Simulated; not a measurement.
# SrCo2As2 (I4/mmm): from the first guess to the electronic structure

What volume does SrCo2As2 (I4/mmm) take, and is it a metal or an insulator at this level? The pressure is brought towards zero step by step, and the electronic structure follows.

Method: DFT LDA, scalar-relativistic, plane waves, PAW.

**Experimental background.**

At room temperature, Rietveld refinement of laboratory powder data on crushed Sn-flux crystals gives a = 3.9471 ± 0.0004 Å, c = 11.801 ± 0.001 Å and an interlayer As–As distance of 3.333 ± 0.003 Å [1]. Synchrotron powder data in the same study give c = 11.773 ± 0.001 Å [1], so the real uncertainty in c is nearer 0.03 Å than the fitting errors. A self-flux crystal has a = 3.955 ± 0.003 Å and a shorter c than either powder refinement [3]. At 7 K, fits to two powder reflections give c = 11.79 ± 0.01 Å at ambient pressure and 11.38 ± 0.01 Å at 5.8 GPa, where the collapsed tetragonal phase first appears [2]. Linear compressibilities at 7 K, averaged over pressure, are 0.0011 ± 0.0003 GPa⁻¹ along a and 0.0057 ± 0.0005 GPa⁻¹ along c in the uncollapsed phase, against 0.0016 ± 0.0002 GPa⁻¹ along c in the collapsed one [2]. The first-order collapse sets in above about 6 GPa at 7 K, with coexistence up to about 18 GPa, and at or above about 6.8 GPa on compression at room temperature; the source finds the onset nearly independent of temperature [2]. These onsets need not equal the pressure at which the two enthalpies cross.

No long-range magnetic order is seen down to 1.3 K [1] or, by NMR on a Sn-flux crystal, down to 0.05 K [4]; the latter limit is also quoted, from a private communication, for a self-flux crystal [3]. The paramagnetic state nevertheless carries strong stripe-type antiferromagnetic correlations [1], which are argued to compete with in-plane ferromagnetism [4]. A static spin-polarised calculation omits these fluctuations and may therefore favour an ordered moment. The Curie–Weiss effective moment of 1.10 ± 0.06 μB per Co, fitted between 300 and 900 K and averaged over two treatments of the data [4], is not an ordered moment. Low-temperature heat capacity gives an electronic coefficient of 37.8 ± 0.1 mJ/mol K² and a Debye temperature of 251 ± 1 K for a Sn-flux crystal [1], but 49.2 ± 0.1 mJ/mol K² and 322 ± 1 K for a self-flux crystal [3]. The two crystals differ by far more than the fitting errors. Both electronic coefficients include many-body enhancement over the bare band value. The ⁷⁵As quadrupole frequency is 8.45 MHz at 1.6 K, against 10 MHz at 250 K [1], so the colder value is the better match for a ground-state field gradient. Photoemission at 90 K places the top of the zone-centre hole band about 400 meV below the Fermi level, a figure shared with CaCo₂As₂, and the bottom of the large electron pocket at X about 500 meV below it, a figure given jointly for several ACo₂As₂ compounds [5].

Sources

[1] "Crystallographic, Electronic, Thermal and Magnetic Properties of Single-Crystal SrCo2As2" (2013, arXiv:1306.5222)
[2] "Pressure-induced collapsed-tetragonal phase in SrCo2As2" (2015, arXiv:1510.00749)
[3] "Non-Fermi-liquid behaviors associated with a magnetic quantum-critical point in Sr(Co{1-x}Ni{x})2As2 single crystals" (2019, arXiv:1907.08238)
[4] "Competing magnetic phases and itinerant magnetic frustration in SrCo$_{2}$As$_{2}$" (2019, arXiv:1907.08718)
[5] "Electronic structure of $A$Co$_2$As$_2$ ($A=$ Ca, Sr, Ba, Eu) studied using angle-resolved photoemission spectroscopy and theoretical calculations" (2021, arXiv:2107.04961)

Compared below:

“Non-Fermi-liquid behaviors associated with a magnetic quantum-critical point in Sr(Co1-xNix)2As2 single crystals”, 2019, arxiv:1907.08238 reports, for a bulk crystal of SrCo2As2 at 300 K: lattice constant a 3.955 ± 0.003 Å.

From “KCo2As2: A New Portal for the Physics of High-Purity Metals”, 2022, arxiv:2201.10325, for a bulk crystal of SrCo2As2: lattice constant c 11.773 ± 0.001 Å.

The results are compared with them further down.

## Step 1: The structure to begin with

Symmetry: I4/mmm, No. 139, tetragonal system. The conventional cell has a = 3.982 Å, b = 3.982 Å, c = 11.449 Å, α = 90.00°, β = 90.00°, γ = 90.00°. Sr (site symmetry 4/mmm) is surrounded by 8 As at 3.29 Å and 8 Co at 3.49 Å. Around Co (site symmetry -4m2) lie 4 As at 2.30 Å. Around As (site symmetry 4mm) lie 4 Co at 2.30 Å and 4 Sr at 3.29 Å.

Coordinates:

```xyz
5
Lattice="-1.9908 1.9908 5.7244 1.9908 -1.9908 5.7244 1.9908 1.9908 -5.7244" Properties=species:S:1:pos:R:3 pbc="T T T"
Sr    0.0000    0.0000    0.0000
Co    0.0000    1.9908    2.8622
Co    1.9908    0.0000    2.8622
As    0.0000    0.0000    4.0226
As    0.0000    0.0000    7.4262
```

Starting moments: Co 1.50 μB.

## Step 2: Full relaxation

Input file input.yaml:

```yaml
crystal:
  lattice:
    - [-1.9907572976, 1.9907572976, 5.7243631815]
    - [1.9907572976, -1.9907572976, 5.7243631815]
    - [1.9907572976, 1.9907572976, -5.7243631815]
  atoms:
    - { symbol: Sr, position: [0.0, 0.0, 0.0] }
    - { symbol: Co, position: [0.75, 0.25, 0.5], spin: 1.5 }
    - { symbol: Co, position: [0.25, 0.75, 0.5], spin: 1.5 }
    - { symbol: As, position: [0.35135471, 0.35135471, 0.0] }
    - { symbol: As, position: [0.64864529, 0.64864529, 0.0] }
basis:
  ecutwfc: 420
  ecutrho_ratio: 4
kpoints:
  mp_grid: { grid: [14, 14, 14] }
hamiltonian:
  xc: lda
scf:
  occupations: { method: gaussian, width: 0.05 }
output:
  forces: true
  stress: true
  eigenvalues: true
  populations: true
magnetization:
  spin_polarized: true
relax:
  f_tol: 0.01
  max_steps: 60
  cell: { stress_tol: 0.04 }
```

Command:

```console
$ dft run input.yaml --threads 2 --pin off --max-ram 5120MiB --backend cpu --events-out ev --progress --plain --runs-dir out
```

The log of the run:

```text
Warning: RAYON_NUM_THREADS=2 ignored (pool sized by the plan → 2); use --threads N
basis.fft_grid_basis auto: the FFT boxes are laid along the combinations [[1, 0, 1], [0, 1, 1], [0, 0, 1]] of the cell's own vectors, 3.982, 3.982 and 6.379 Å long. The dense box has 27×27×45 points. Along the cell's own vectors, as sized, it would have 45×45×45, 2.78 times as many. Of the 16 symmetry operations that the crystal satisfies within crystal.symmetry.tolerance (time reversal apart; of a slab, those that keep its plane) the dense box along the cell's own vectors carries 16, and the one as laid loses 12 of those. basis.fft_grid_basis: typed keeps the cell's own vectors: state it where this run's energies or levels are differenced outside the engine with another run's, or held beside a run that keeps those vectors.
Engine: dft, aarch64-unknown-linux-gnu
Pseudopotentials: kind: paw
Pseudopotential: Sr, paw, valence charge 10, recommended cutoff 420 eV (normal), Sr.paw
Pseudopotential: Co, paw, valence charge 17, recommended cutoff 420 eV (normal), Co.paw
Pseudopotential: As, paw, valence charge 15, recommended cutoff 420 eV (normal), As.paw
Functional definition: SPW92
  exchange = slater_x
  correlation = pw_c
Crystal: 5 atoms, lattice volume = 90.745 Å³
Basis set: ecut = 420 eV, 1807 PW (Γ), FFT grids on a1+a3, a2+a3, a3
Bands: 47, of which v1, the nominal top of the filled ones, is band 37 counted from 1 (36 counted from 0)
Symmetry: 16 space group operations
Space group: I4/mmm (ITA 139), of the structure as read, at distance tolerance 4.5e-5 Å
Magnetic group: BNS 139.531 (UNI 1191), of the structure as read, at distance tolerance 4.5e-5 Å
k-points: 244 of 2744
Non-local potential: Sr, projectors of the file, l = 0: 3, l = 1: 2, l = 2: 2
Non-local potential: Co, projectors of the file, l = 0: 3, l = 1: 2, l = 2: 3, l = 3: 1
Non-local potential: As, projectors of the file, l = 0: 2, l = 1: 2, l = 2: 3, l = 3: 1
PAW form: soft (Blöchl's): semilocal exchange-correlation on the pseudo side does not see the compensation charge
PAW frozen core: Sr, regenerated for the run's functional, and the local potential with it (the file was generated under x = pbe(κ = 0.804, μ = 0.2195149727645171), c = pbe(β = 0.06672455060314922))
PAW frozen core: Co, regenerated for the run's functional, and the local potential with it (the file was generated under x = pbe(κ = 0.804, μ = 0.2195149727645171), c = pbe(β = 0.06672455060314922))
PAW frozen core: As, regenerated for the run's functional, and the local potential with it (the file was generated under x = pbe(κ = 0.804, μ = 0.2195149727645171), c = pbe(β = 0.06672455060314922))
PAW one-centre angular grid: Sr, 110 points (default); XC on 64 Gauss nodes
PAW one-centre angular grid: Co, 590 points (default); XC on 64 Gauss nodes
PAW one-centre angular grid: As, 590 points (default); XC on 64 Gauss nodes
Initial density: superposition of atomic densities (chi_scale 0.1, normalization cell, long waves kept (reshape's long-wave potential 0.01 eV rms))
Starting moments: Σ|m| = 3 μB on 2 of 5 sites
Initial wavefunctions: pseudopotential atomic-orbital guess
Functional: x = slater, c = lda
SCF iter   1: F=—  HF=-23120.863038 eV  |F-HF|=—  |Δ(HF+E_count)|=         —  Δρ=6.62e-2 (↑6.62e-2 ↓6.44e-2)  dr2=1.24e1  dr2_m=2.59e-2  M=2.697 μB ∫|m|=2.921 μB  β_m=0.30  ethr=3.10e-3  ⟨swp⟩=7.3  Hψ=98141  notcnv=0  defer=31
Mixer restart at iter 1: flushing history
preconditioner: auto → Kerker (q_TF=auto, 2.637 Å⁻¹)  [metal: Δε(μ)=0.001 eV  Ē_g=9.502 eV  σ=0.050 eV  W_gap=0.01  n_scr=32 (ndim 8)  ℏωp=23.4 eV  f_vac=0.000  D(μ)=6.49/eV (n_scr^D=78)]
spin=Collinear: Kerker preconditioning applied to the charge; magnetization (m = ρ↑ − ρ↓) channel mixes plain (no charge-response kernel on spin).
SCF iter   2: F=—  HF=-23117.269887 eV  |F-HF|=—  |Δ(HF+E_count)|=    3.59e0  Δρ=1.45e-2 (↑1.29e-2 ↓1.45e-2)  dr2=7.73e-1  dr2_m=4.32e-2  M=2.506 μB ∫|m|=2.729 μB  β_m=0.30  ethr=3.10e-3  ⟨swp⟩=2.9  Hψ=49715  notcnv=0  defer=1685
SCF iter   3: F=—  HF=-23118.076897 eV  |F-HF|=—  |Δ(HF+E_count)|=   8.07e-1  Δρ=2.02e-2 (↑9.96e-3 ↓2.02e-2)  dr2=4.52e-1  dr2_m=1.07e-1  M=2.287 μB ∫|m|=2.525 μB  β_m=0.65  ethr=1.04e-3  ⟨swp⟩=2.0  Hψ=32362  notcnv=0  defer=1839
SCF iter   4: F=—  HF=-23120.091212 eV  |F-HF|=—  |Δ(HF+E_count)|=    2.01e0  Δρ=3.37e-2 (↑4.93e-3 ↓3.37e-2)  dr2=1.21e0  dr2_m=2.08e-1  M=1.780 μB ∫|m|=1.993 μB  β_m=0.18  ethr=6.11e-4  ⟨swp⟩=3.0  Hψ=36715  notcnv=0  defer=1838
SCF iter   5: F=—  HF=-23120.116244 eV  |F-HF|=—  |Δ(HF+E_count)|=   2.50e-2  Δρ=1.57e-2 (↑1.57e-2 ↓1.09e-2)  dr2=9.24e-2  dr2_m=1.25e-1  M=1.754 μB ∫|m|=1.961 μB  β_m=0.49  ethr=6.11e-4  ⟨swp⟩=2.4  Hψ=33917  notcnv=0  defer=1882
SCF iter   6: F=—  HF=-23120.585657 eV  |F-HF|=—  |Δ(HF+E_count)|=         —  Δρ=2.23e-2 (↑2.23e-2 ↓6.58e-3)  dr2=1.63e-1  dr2_m=1.64e-1  M=1.166 μB ∫|m|=1.271 μB  β_m=0.75  ethr=1.25e-4  ⟨swp⟩=3.4  Hψ=44406  notcnv=0  defer=1866
Mixer restart at iter 6: flushing history
SCF iter   7: F=—  HF=-23120.547573 eV  |F-HF|=—  |Δ(HF+E_count)|=   3.81e-2  Δρ=1.45e-2 (↑6.52e-3 ↓1.45e-2)  dr2=2.44e-1  dr2_m=1.42e-2  M=1.169 μB ∫|m|=1.246 μB  β_m=0.70  ethr=1.25e-4  ⟨swp⟩=2.8  Hψ=48606  notcnv=0  defer=1812
SCF iter   8: F=—  HF=-23120.572882 eV  |F-HF|=—  |Δ(HF+E_count)|=   2.53e-2  Δρ=1.04e-2 (↑1.04e-2 ↓2.41e-3)  dr2=6.77e-2  dr2_m=1.55e-2  M=1.119 μB ∫|m|=1.197 μB  β_m=0.65  ethr=1.25e-4  ⟨swp⟩=3.0  Hψ=47493  notcnv=0  defer=1702
SCF iter   9: F=—  HF=-23120.549496 eV  |F-HF|=—  |Δ(HF+E_count)|=   2.34e-2  Δρ=1.94e-3 (↑1.94e-3 ↓1.65e-3)  dr2=3.26e-3  dr2_m=2.38e-3  M=1.125 μB ∫|m|=1.194 μB  β_m=0.81  ethr=9.15e-5  ⟨swp⟩=2.0  Hψ=34081  notcnv=0  defer=1701
SCF iter  10: F=—  HF=-23120.548838 eV  |F-HF|=—  |Δ(HF+E_count)|=   6.58e-4  Δρ=1.66e-3 (↑1.66e-3 ↓3.19e-4)  dr2=1.56e-3  dr2_m=5.46e-4  M=1.116 μB ∫|m|=1.183 μB  β_m=0.90  ethr=4.41e-6  ⟨swp⟩=2.1  Hψ=30663  notcnv=0  defer=1701
SCF iter  11: F=—  HF=-23120.548641 eV  |F-HF|=—  |Δ(HF+E_count)|=   1.97e-4  Δρ=5.31e-4 (↑5.31e-4 ↓1.54e-4)  dr2=3.10e-4  dr2_m=3.81e-5  M=1.112 μB ∫|m|=1.178 μB  β_m=0.76  ethr=2.11e-6  ⟨swp⟩=2.3  Hψ=39348  notcnv=0  defer=1701
SCF iter  12: F=—  HF=-23120.548533 eV  |F-HF|=—  |Δ(HF+E_count)|=   1.07e-4  Δρ=1.16e-4 (↑6.16e-5 ↓1.16e-4)  dr2=4.20e-5  dr2_m=1.08e-6  M=1.112 μB ∫|m|=1.177 μB  β_m=0.88  ethr=4.19e-7  ⟨swp⟩=2.0  Hψ=37505  notcnv=0  defer=1701
SCF iter  13: F=—  HF=-23120.548529 eV  |F-HF|=—  |Δ(HF+E_count)|=   4.05e-6  Δρ=2.61e-5 (↑1.92e-5 ↓2.61e-5)  dr2=2.28e-6  dr2_m=5.70e-8  M=1.111 μB ∫|m|=1.176 μB  β_m=0.93  ethr=5.67e-8  ⟨swp⟩=1.9  Hψ=25180  notcnv=0  defer=1701
SCF iter  14: F=—  HF=-23120.548529 eV  |F-HF|=—  |Δ(HF+E_count)|=   4.27e-7  Δρ=1.17e-5 (↑1.17e-5 ↓1.16e-5)  dr2=4.79e-7  dr2_m=5.98e-10  M=1.111 μB ∫|m|=1.175 μB  β_m=0.97  ethr=3.08e-9  ⟨swp⟩=2.0  Hψ=28874  notcnv=0  defer=1701
SCF iter  15: F=—  HF=-23120.548529 eV  |F-HF|=—  |Δ(HF+E_count)|=   5.08e-8  Δρ=2.05e-6 (↑1.71e-6 ↓2.05e-6)  dr2=1.46e-8  dr2_m=1.14e-10  M=1.111 μB ∫|m|=1.175 μB  β_m=0.98  ethr=6.47e-10  ⟨swp⟩=2.0  Hψ=27301  notcnv=0  defer=1701
SCF iter  16: F=-23120.548529 eV  HF=-23120.548529 eV  |F-HF|=2.78e-8  |Δ(HF+E_count)|=   2.48e-9  Δρ=3.14e-6 (↑3.14e-6 ↓3.02e-6)  dr2=3.11e-8  dr2_m=3.31e-11  M=1.111 μB ∫|m|=1.175 μB  ethr=1.98e-11  ⟨swp⟩=9.0  Hψ=94780  notcnv=0
SCF 1 converged in 16 iterations: F = -23120.548529 eV  dr2 = 3.11e-8
relax step   1: F+E_penalty+E_count = -23120.54852878 eV  Δ(F+E_penalty+E_count) = +0.000e0 eV  max|allowed force component| = 4.777e-4 eV/Å  Δτ_max = 0.0000 Å  P = -5.939 GPa  Ω = 90.745 Å³  (16 SCF iters, dr2 threshold 1.00e-7 eV, accepted)
[... from here on, the SCF cycles and remarks between the steps are left out ...]
relax step   2: F+E_penalty+E_count = -23120.67135837 eV  Δ(F+E_penalty+E_count) = -1.228e-1 eV  max|allowed force component| = 3.427e-1 eV/Å  Δτ_max = 0.0963 Å  P = +0.125 GPa  Ω = 82.905 Å³  energy of the carried Pulay correction = +3.774e-3 eV  (11 SCF iters, dr2 threshold 5.00e-7 eV, accepted)
relax step   3: F+E_penalty+E_count = -23120.68807376 eV  Δ(F+E_penalty+E_count) = -1.672e-2 eV  max|allowed force component| = 1.083e-2 eV/Å  Δτ_max = 0.0377 Å  P = -0.315 GPa  Ω = 84.315 Å³  energy of the carried Pulay correction = +3.044e-3 eV  (9 SCF iters, dr2 threshold 5.00e-7 eV, accepted)
relax step   4: F+E_penalty+E_count = -23120.69148444 eV  Δ(F+E_penalty+E_count) = -3.411e-3 eV  max|allowed force component| = 7.189e-2 eV/Å  Δτ_max = 0.0037 Å  P = +0.068 GPa  Ω = 84.251 Å³  energy of the carried Pulay correction = +3.054e-3 eV  (8 SCF iters, dr2 threshold 5.00e-7 eV, accepted)
relax step   5: F+E_penalty+E_count = -23120.69340402 eV  Δ(F+E_penalty+E_count) = -1.920e-3 eV  max|allowed force component| = 1.397e-1 eV/Å  Δτ_max = 0.0143 Å  P = -0.558 GPa  Ω = 84.401 Å³  energy of the carried Pulay correction = +2.948e-3 eV  (10 SCF iters, dr2 threshold 5.00e-7 eV, accepted)
relax step   6: F+E_penalty+E_count = -23120.69624552 eV  Δ(F+E_penalty+E_count) = -2.841e-3 eV  max|allowed force component| = 1.165e-3 eV/Å  Δτ_max = 0.0088 Å  P = -0.079 GPa  Ω = 84.420 Å³  energy of the carried Pulay correction = +2.907e-3 eV  (9 SCF iters, dr2 threshold 5.00e-7 eV, accepted)
relax step   7: F+E_penalty+E_count = -23120.69635271 eV  Δ(F+E_penalty+E_count) = -1.072e-4 eV  max|allowed force component| = 9.962e-4 eV/Å  Δτ_max = 0.0009 Å  P = -0.008 GPa  Ω = 84.380 Å³  energy of the carried Pulay correction = +2.914e-3 eV  (9 SCF iters, dr2 threshold 3.48e-8 eV, accepted)
relax step   8: F+E_penalty+E_count = -23120.69452568 eV  Δ(F+E_penalty+E_count) = +1.827e-3 eV  max|allowed force component| = 1.124e-3 eV/Å  Δτ_max = 0.0000 Å  P = -0.038 GPa  Ω = 84.380 Å³  stress off target by 4.58e-2 GPa  SCF on the basis re-selected at this cell (its energy is not comparable with the rows above)  (12 SCF iters)
relax step   9: F+E_penalty+E_count = -23120.69455329 eV  Δ(F+E_penalty+E_count) = -2.761e-5 eV  max|allowed force component| = 6.692e-4 eV/Å  Δτ_max = 0.0003 Å  P = +0.001 GPa  Ω = 84.340 Å³  energy of the carried Pulay correction = +2.116e-5 eV  (7 SCF iters, dr2 threshold 5.24e-9 eV, accepted)
relax step  10: F+E_penalty+E_count = -23120.69453149 eV  Δ(F+E_penalty+E_count) = +2.180e-5 eV  max|allowed force component| = 6.822e-4 eV/Å  Δτ_max = 0.0000 Å  P = +0.001 GPa  Ω = 84.340 Å³  stress off target by 9.36e-4 GPa  SCF on the basis re-selected at this cell (its energy is not comparable with the rows above)  (10 SCF iters)
basis re-selected at this cell: Δ(F+E_penalty+E_count) = +2.180e-5 eV, ΔP = -0.000 GPa vs the last step (what re-selecting the basis moved, of the pressure what is left beyond the Pulay correction that the steps carried, after the strain that the cell walked since its last selection, with what the two solves' SCF thresholds leave and, on support functions, any second-order correction that the steps lacked; it is no measure of the basis error at this ecutwfc). This SCF's stress stands 9.36e-4 GPa from its target on what of the cell is left free (relax.cell.stress_tol is 4.00e-2 GPa) and its largest allowed force component is 6.82e-4 eV/Å (relax.f_tol is 1.00e-2 eV/Å): within both
SCF converged after 10 iterations
Magnetization: 0.5746 μB (37.2873 up, 36.7127 down)
Absolute magnetization: 0.6248 μB (∫|ρ↑−ρ↓|, with the PAW one-centre terms)
Spin contamination: 0.0085 ħ² per cell (⟨S²⟩ above its minimum at these occupations)
Per-site moments (μB) at R_I (Å): [(0.00776495600627225, 1.3068923858150479), (0.2782770717421178, 0.937910041444441), (0.27827707174211785, 0.937910041444441), (-0.0006567148228645419, 0.9379100414444418), (-0.0006567148228645009, 0.937910041444441)]
Free energy (F): -23120.694531 eV
Harris-Foulkes:  -23120.694531 eV  (|F-HF|=1.46e-11)
Internal energy: -23120.689617 eV  (E = F + TS)
E sigma→0 (E₀):  -23120.692074 eV
Entropy (-TS):   -0.004915 eV (-0.983 meV/atom)
Fermi energy:    13.871886 eV
--- Per-component energies (eV) ---
  E_band       = -1053.515349
  E_kinetic    = 1374.356790
  E_local      = -12766.828547  (includes V_loc(G=0)·N_el)
  E_nonlocal   = -195.132279
  E_hartree    = 5926.857091
  E_xc         = -649.481786
  E_vxc        = -736.503306  (∫ρ·V_xc dr)
  E_paw        = -9018.041181  (= ΣΔE_a)
  E_vpaw       = -583.121811  (= ΣTr[D̂ρ^β])
  E_aug_tail   = 0.000117  (compensation charges beyond the density's cutoff)
  E_ewald      = -7797.700918
  E_core_change = 5.281097  (= ΣΔE_core)
  E_smearing   = -0.004915  (= −TS)
  E_closure    = -0.000000  (closes the sum)
  Σ components = -23120.694531   (vs F -23120.694531, Δ=0.00e0)
--- Forces (eV/Å), atoms counted from 1 ---
  atom   1  Sr     0.00000000     0.00000000     0.00000000
  atom   2  Co     0.00000000    -0.00000000     0.00000000
  atom   3  Co     0.00000000     0.00000000     0.00000000
  atom   4  As     0.00000000     0.00000000     0.00068217
  atom   5  As     0.00000000    -0.00000000    -0.00068217
  max |Σ_I F_I| component: 1.84e-18 eV/Å
--- Stress (GPa, compression-positive) ---
        0.000936       0.000000       0.000000
        0.000000       0.000936       0.000000
        0.000000       0.000000       0.000488
  P = ⅓ Tr σ = 0.0008 GPa (0.008 kbar)
--- Band table (eV; the first three rows and the last of 488) ---
  k-point 0 ↑: bands = ["-80.4359", "-80.4220", "-44.2624", "-44.2624", "-44.1902", "-44.1902", "-44.0293", "-44.0133", "-21.9372", "-21.9372", "-21.9369", "-21.9369", "-21.9268", "-21.9265", "-21.9237", "-21.9215", "-21.9106", "-21.9083", "-21.3391", "-3.5179", "-3.3547", "-3.3547", "0.5869", "2.7877", "7.7232", "9.7239", "9.9217", "9.9217", "10.5941", "10.7715", "10.7715", "12.2880", "12.3027", "12.8961", "13.0640", "13.0640", "13.4091", "14.4130", "16.0263", "16.0263", "16.8762", "17.1232", "18.4524", "18.5454", "18.8283", "19.1180", "19.6397"]
[... 3 lines left out ...]
--- Relaxed structure (8 steps of the walk, 8 accepted, 2 SCFs on fresh bases) ---
  F+E_penalty+E_count = -23120.69453149 eV   max|allowed force component| = 6.822e-4 eV/Å   (the final SCF, on the basis selected at the relaxed cell)
  cell:  # Å, volume = 84.3402 Å³
    - [-1.9093199999823047, 1.9093199999823047, 5.783851980682466]
    - [1.9093199999823047, -1.9093199999823047, 5.783851980682466]
    - [1.9093199999823047, 1.9093199999823047, -5.783851980682466]
  atoms:
    - { symbol: Sr, position: [8.485180934069043e-19, 8.485180934069042e-19, -8.540644462683179e-35] }
    - { symbol: Co, position: [0.75, 0.25, 0.5] }
    - { symbol: Co, position: [0.25, 0.75, 0.5] }
    - { symbol: As, position: [0.35673058197340357, 0.35673058197340357, -9.911625044863144e-36] }
    - { symbol: As, position: [0.6432694180265967, 0.6432694180265967, -4.044747565779453e-35] }
--- Löwdin populations: 5 sites ---
  site symbol       q [e]    m [muB]
     0     Sr      8.4035     0.0012
     1     Co     16.6578     0.2758
     2     Co     16.6578     0.2758
     3     As     15.6918     0.0138
     4     As     15.6918     0.0138
  spilling = 0.012123 (of n_electrons = 74.000000)
```

It took 12 min on 2 threads of Arm Neoverse V2, shared host; peak memory 1.5 GiB.

The steps of the relaxation:

```
step  energy from step 1 (meV/atom)  largest force component (eV/Å)  pressure (GPa)  volume (Å³/atom)
   1                            0.0                           0.000           -5.94            18.149
   2                          -24.6                           0.343            0.13            16.581
   3                          -27.9                           0.011           -0.32            16.863
   4                          -28.6                           0.072            0.07            16.850
   5                          -29.0                           0.140           -0.56            16.880
   6                          -29.5                           0.001           -0.08            16.884
   7                          -29.6                           0.001           -0.01            16.876
   8                          -29.2                           0.001           -0.04            16.876
   9                          -29.2                           0.001            0.00            16.868
  10                          -29.2                           0.001            0.00            16.868
```

Step 1 is the start. Step 8 repeats a cell on a basis chosen anew, so the energy can jump there without a move. Step 10 repeats the geometry before it on a plane-wave basis chosen anew for the final cell, which leaves the energy as it was.

Result: volume 16.868 Å³/atom, pressure 0.00 GPa, metallic, moments in the atoms' spheres Co 0.28 μB.

## Step 3: The cell, before and after

How the cell compares, before and after:

| cell as typed | before | after | change |
| --- | --- | --- | --- |
| a (Å) | 6.379 | 6.383 | +0.1 % |
| b (Å) | 6.379 | 6.383 | +0.1 % |
| c (Å) | 6.379 | 6.383 | +0.1 % |
| α (°) | 143.63 | 145.19 | +1.56° |
| β (°) | 143.63 | 145.19 | +1.56° |
| γ (°) | 52.38 | 50.05 | -2.33° |
| volume (Å³/atom) | 18.149 | 16.868 | -7.1 % |
| shortest distance (Å) | 2.304 | 2.274 | -1.3 % |
| space group | I4/mmm | I4/mmm | same |

(Part 1 of 2 ends here.)
